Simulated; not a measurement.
# SiAsH (singlet): one geometry, many settings at a displaced geometry (v2), part 2 of 2

Gaussian basis; the settings change from run to run. Earlier steps stand in the parts before.

### Step 7. BCCD(T)/6-31G

Contents of in.yaml:

```yaml
crystal:
  periodic: [false, false, false]
  atoms:
    - {symbol: Si, position_ang: [0.119613, -0.032217, 1.550735]}
    - {symbol: As, position_ang: [-0.045261, -0.005166, -0.586022]}
    - {symbol: H, position_ang: [0.031360, 1.281733, 0.349767]}
basis:
  gaussian: {orbitals: 6-31G}
magnetization: {spin_polarized: true, initial_magnetization: 0}
hamiltonian: {xc: {name: PBE0}}
correlation: {method: bccd_t, electrons: outside_noble_gas}
```

Run with:

```bash
dft run in.yaml --threads 1 --pin off --events-out ev --progress --plain --max-ram 2393MiB
```

The program printed:

```text
Functional definition: PBE0
  name "PBE0"
  cite "Adamo & Barone, J. Chem. Phys. 110, 6158 (1999) doi:10.1063/1.478522"
  cite "Perdew, Burke & Ernzerhof, Phys. Rev. Lett. 77, 3865 (1996) doi:10.1103/PhysRevLett.77.3865"
  parent pbe
  parameter a = 0.25
  parameter kappa = 0.804
  parameter beta = 0.06672455060314922
  exchange = (1 - a)*pbe_x(kappa = kappa, mu = beta*pi^2/3) + a*exact_x
  correlation = pbe_c(beta = beta)
422 factors; integrals over basis functions are off by at most 2.8e-4 eV
mean field evaluation 1: about -68711.5569 eV, gradient 6.2e0 eV
mean field evaluation 2: about -68711.5733 eV, gradient 6.2e0 eV
mean field evaluation 4: about -68711.9011 eV, gradient 1.1e0 eV
mean field evaluation 8: about -68711.9079 eV, gradient 6.4e-3 eV
mean field evaluation 16: about -68710.7495 eV, gradient 4.5e0 eV
mean field -68711.90791550 eV, -2525.1160412906 hartree, gradient 7.8e-6 eV, S^2 0.000000; 2 other end points of the search recorded, 0 dependent functions left out
19 core orbitals not correlated: weight in the atoms' cores, before any rotation towards them, 0.999 or more for the frozen orbitals, at most 0.000 for the correlated occupied ones
reference -68660.82642145 eV, -2523.2388310085 hartree; 5, 5 occupied and 20, 20 virtual orbitals, 422 factors
second order -3.24305797 eV of doubles, -0.15967687 eV of singles
cycle   1  -3.45167404 eV  change   -6.1e-2 eV  update   8.9e-2
cycle   2  -3.58477246 eV  change   -1.3e-1 eV  update   3.5e-2
cycle   3  -3.64765767 eV  change   -6.3e-2 eV  update   1.6e-2
cycle   4  -3.65767587 eV  change   -1.0e-2 eV  update   6.2e-3
cycle   5  -3.65769171 eV  change   -1.6e-5 eV  update   2.7e-3
cycle   6  -3.65739276 eV  change    3.0e-4 eV  update   6.6e-4
cycle   7  -3.65740481 eV  change   -1.2e-5 eV  update   1.9e-4
cycle   8  -3.65742547 eV  change   -2.1e-5 eV  update   7.4e-5
cycle   9  -3.65741887 eV  change    6.6e-6 eV  update   2.9e-5
cycle  10  -3.65742053 eV  change   -1.7e-6 eV  update   1.2e-5
perturbative correction -0.14984640 eV, -0.0055067537 hartree
Total energy: -68664.63368838 eV, -2523.3787454877 hartree
```

Run time: 4.4 s. Hardware: 1 thread of Arm Neoverse N1, shared host.

From the report: ⟨S²⟩ of the determinant 0.000 (pure singlet: 0.00); correlation -3.8073 eV; largest double amplitude 0.15.

### Step 8. NEVPT2(2,2)/cc-pVDZ

Contents of in.yaml:

```yaml
crystal:
  periodic: [false, false, false]
  atoms:
    - {symbol: Si, position_ang: [0.119613, -0.032217, 1.550735]}
    - {symbol: As, position_ang: [-0.045261, -0.005166, -0.586022]}
    - {symbol: H, position_ang: [0.031360, 1.281733, 0.349767]}
basis:
  gaussian: {orbitals: cc-pVDZ}
correlation: {method: sc_nevpt2, electrons: outside_noble_gas, active_space: {window: {electrons: 2, orbitals: 2}, states: [{multiplicity: 1, weights: [1, 0.5]}], root: 0}}
scf: {lower_state_search: full}
```

Launched as before.

The program printed:

```text
Functional definition: HF
  name "HF"
  cite "Fock, Z. Phys. 61, 126 (1930) doi:10.1007/BF01340294"
  parent pbe
  exchange = exact_x
  correlation = 0
990 factors; integrals over basis functions are off by at most 1.2e-7 eV
mean field evaluation 1: about -68670.9863 eV, gradient 9.9e0 eV
mean field evaluation 2: about -68670.9904 eV, gradient 9.9e0 eV
mean field evaluation 4: about -68671.5080 eV, gradient 1.5e0 eV
mean field evaluation 8: about -68671.5229 eV, gradient 7.3e-4 eV
mean field -68671.52292572 eV, -2523.6319202901 hartree, gradient 2.6e-6 eV, S^2 0.000000; 0 other end points of the search recorded, 0 dependent functions left out; unrestricted orbitals would lower it
reference -68671.52292572 eV, -2523.6319202901 hartree; 24, 24 occupied and 26, 26 virtual orbitals, 990 factors
state -68671.49950062 eV, -2523.6310594337 hartree
state -68668.54836856 eV, -2523.5226073308 hartree
state -68671.49950062 eV, -2523.6310594337 hartree; corrected -68676.68915072 eV, -2523.8217755572 hartree
state -68668.54836856 eV, -2523.5226073308 hartree; corrected -68673.50476505 eV, -2523.7047515423 hartree
Total energy: -68676.68915072 eV, -2523.8217755572 hartree
```

Run time: 4.8 s. Hardware: 1 thread of Arm Neoverse N1, shared host.

From the report: 2 determinants; active occupations (of the averaged states) 1.67, 0.33.

### Step 9. CCSD(T) on RHF/6-31G

Contents of in.yaml:

```yaml
crystal:
  periodic: [false, false, false]
  atoms:
    - {symbol: Si, position_ang: [0.119613, -0.032217, 1.550735]}
    - {symbol: As, position_ang: [-0.045261, -0.005166, -0.586022]}
    - {symbol: H, position_ang: [0.031360, 1.281733, 0.349767]}
basis:
  gaussian: {orbitals: 6-31G}
magnetization: {spin_polarized: false}
correlation: {method: ccsd_t, electrons: all, diis_vectors: 2}
accuracy: high
```

Same command.

The program printed:

```text
Functional definition: HF
  name "HF"
  cite "Fock, Z. Phys. 61, 126 (1930) doi:10.1007/BF01340294"
  parent pbe
  exchange = exact_x
  correlation = 0
766 factors; integrals over basis functions are off by at most 4.0e-9 eV
mean field evaluation 1: about -68660.5003 eV, gradient 1.1e1 eV
mean field evaluation 2: about -68660.5086 eV, gradient 1.1e1 eV
mean field evaluation 4: about -68661.0918 eV, gradient 1.7e0 eV
mean field evaluation 8: about -68661.1048 eV, gradient 5.0e-4 eV
mean field evaluation 16: about -68661.0804 eV, gradient 1.7e0 eV
mean field -68661.10479451 eV, -2523.2490610299 hartree, gradient 2.9e-8 eV, S^2 0.000000; 0 other end points of the search recorded, 0 dependent functions left out; unrestricted orbitals would lower it
reference -68661.10479451 eV, -2523.2490610299 hartree; 24, 24 occupied and 20, 20 virtual orbitals, 766 factors
second order -8.65138645 eV of doubles, -0.00000000 eV of singles
cycle   1  -8.21805851 eV  change    4.3e-1 eV  update   9.4e-2
cycle   2  -8.52168515 eV  change   -3.0e-1 eV  update   3.2e-2
cycle   3  -8.56224808 eV  change   -4.1e-2 eV  update   1.8e-2
cycle   4  -8.55633872 eV  change    5.9e-3 eV  update   5.7e-3
cycle   5  -8.55692380 eV  change   -5.9e-4 eV  update   2.6e-3
cycle   6  -8.55498644 eV  change    1.9e-3 eV  update   6.6e-4
cycle   7  -8.55469068 eV  change    3.0e-4 eV  update   2.7e-4
cycle   8  -8.55449592 eV  change    1.9e-4 eV  update   1.3e-4
cycle   9  -8.55443305 eV  change    6.3e-5 eV  update   6.0e-5
cycle  10  -8.55442926 eV  change    3.8e-6 eV  update   3.6e-5
cycle  11  -8.55440889 eV  change    2.0e-5 eV  update   1.3e-5
cycle  12  -8.55441362 eV  change   -4.7e-6 eV  update   6.3e-6
cycle  13  -8.55441042 eV  change    3.2e-6 eV  update   3.1e-6
cycle  14  -8.55441100 eV  change   -5.8e-7 eV  update   1.4e-6
cycle  15  -8.55441109 eV  change   -9.5e-8 eV  update   8.2e-7
cycle  16  -8.55441158 eV  change   -4.9e-7 eV  update   3.3e-7
cycle  17  -8.55441156 eV  change    1.8e-8 eV  update   1.9e-7
cycle  18  -8.55441169 eV  change   -1.3e-7 eV  update   1.1e-7
cycle  19  -8.55441158 eV  change    1.1e-7 eV  update   6.6e-8
cycle  20  -8.55441162 eV  change   -4.4e-8 eV  update   4.1e-8
cycle  21  -8.55441165 eV  change   -3.0e-8 eV  update   2.4e-8
cycle  22  -8.55441052 eV  change    1.1e-6 eV  update   2.6e-7
cycle  23  -8.55441051 eV  change    1.8e-8 eV  update   1.1e-7
cycle  24  -8.55441035 eV  change    1.5e-7 eV  update   5.0e-8
cycle  25  -8.55441034 eV  change    1.1e-8 eV  update   2.0e-8
cycle  26  -8.55441033 eV  change    1.6e-8 eV  update   9.5e-9
cycle  27  -8.55441033 eV  change   -3.9e-9 eV  update   4.2e-9
perturbative correction -0.20882764 eV, -0.0076742744 hartree
Total energy: -68669.86803249 eV, -2523.5711040855 hartree
```

It took 6 s on 1 thread of Arm Neoverse N1, shared host.

From the report: correlation -8.7632 eV; T1 0.012; largest double amplitude 0.15.

### Step 10. HF/def2-mTZVP

Changes to in.yaml since step 9:

```diff
@@ -7,5 +7,6 @@
 basis:
-  gaussian: {orbitals: 6-31G}
-magnetization: {spin_polarized: false}
-correlation: {method: ccsd_t, electrons: all, diis_vectors: 2}
+  gaussian: {orbitals: def2-mTZVP}
+magnetization: {spin_polarized: true, initial_magnetization: 0}
+hamiltonian: {xc: hf}
 accuracy: high
+output: {orbitals: {seedname: orbitals}}
```

Launched as before.

The program printed:

```text
Functional definition: HF
  name "HF"
  cite "Fock, Z. Phys. 61, 126 (1930) doi:10.1007/BF01340294"
  parent pbe
  exchange = exact_x
  correlation = 0
985 factors; integrals over basis functions are off by at most 4.7e-9 eV
mean field evaluation 1: about -68671.4933 eV, gradient 7.1e0 eV
mean field evaluation 2: about -68671.5009 eV, gradient 7.1e0 eV
mean field evaluation 4: about -68672.0397 eV, gradient 1.4e0 eV
mean field evaluation 8: about -68672.0551 eV, gradient 9.4e-3 eV
mean field evaluation 16: about -68672.0603 eV, gradient 5.2e-1 eV
mean field evaluation 32: about -68672.0578 eV, gradient 2.2e-1 eV
mean field evaluation 64: about -68669.7187 eV, gradient 6.2e0 eV
mean field evaluation 96: about -68671.4284 eV, gradient 2.7e0 eV
mean field evaluation 128: about -68672.0551 eV, gradient 6.2e-4 eV
mean field -68672.06735969 eV, -2523.6519278697 hartree, gradient 2.0e-8 eV, S^2 0.178392; 4 other end points of the search recorded, 0 dependent functions left out
reference -68672.06735969 eV, -2523.6519278697 hartree; 24, 24 occupied and 37, 37 virtual orbitals, 985 factors
Total energy: -68672.06735969 eV, -2523.6519278697 hartree
```

It took 7 s on 1 thread of Arm Neoverse N1, shared host.

From the report: ⟨S²⟩ of the determinant 0.178 (pure singlet: 0.00).

### Step 11. The runs in one table

```tsv
level	correlated	functions	energy (eV)	time
CISD/STO-3G	valence	28	-67904.9825	0.42 s
CCSD(T) on RHF/cc-pVTZ (beside a point charge)	outside noble gas	91	-68681.5271	12 s
CCSD(T) on UHF/def2-SVP	outside noble gas	55	-68668.3761	7.5 s
MP2 on UHF/cc-pVDZ	valence	50	-68677.0218	3.8 s
CCSDT on RHF/def2-SVP	outside noble gas	55	-68668.4108	4.4 s
BCCD(T)/6-31G (on PBE0 orbitals)	outside noble gas	44	-68664.6337	4.4 s
NEVPT2(2,2)/cc-pVDZ (lowest root of an average)	outside noble gas	50	-68676.6892	4.8 s
CCSD(T) on RHF/6-31G	all	44	-68669.8680	6 s
HF/def2-mTZVP		61	-68672.0674	7 s
```

### Step 12. Summary of results

The summary covers parts 1 to 2.

```
quantity                                                 value
    runs                                                     9
quickest                                   CISD/STO-3G, 0.42 s
 slowest  CCSD(T) on RHF/cc-pVTZ (beside a point charge), 12 s
```

What this shows: Total energies in different bases, with other cores or another treatment of relativity can't be set against each other. CCSD(T) on RHF/cc-pVTZ (beside a point charge) took 27 times as long as CISD/STO-3G; the jobs differ in more than the method.
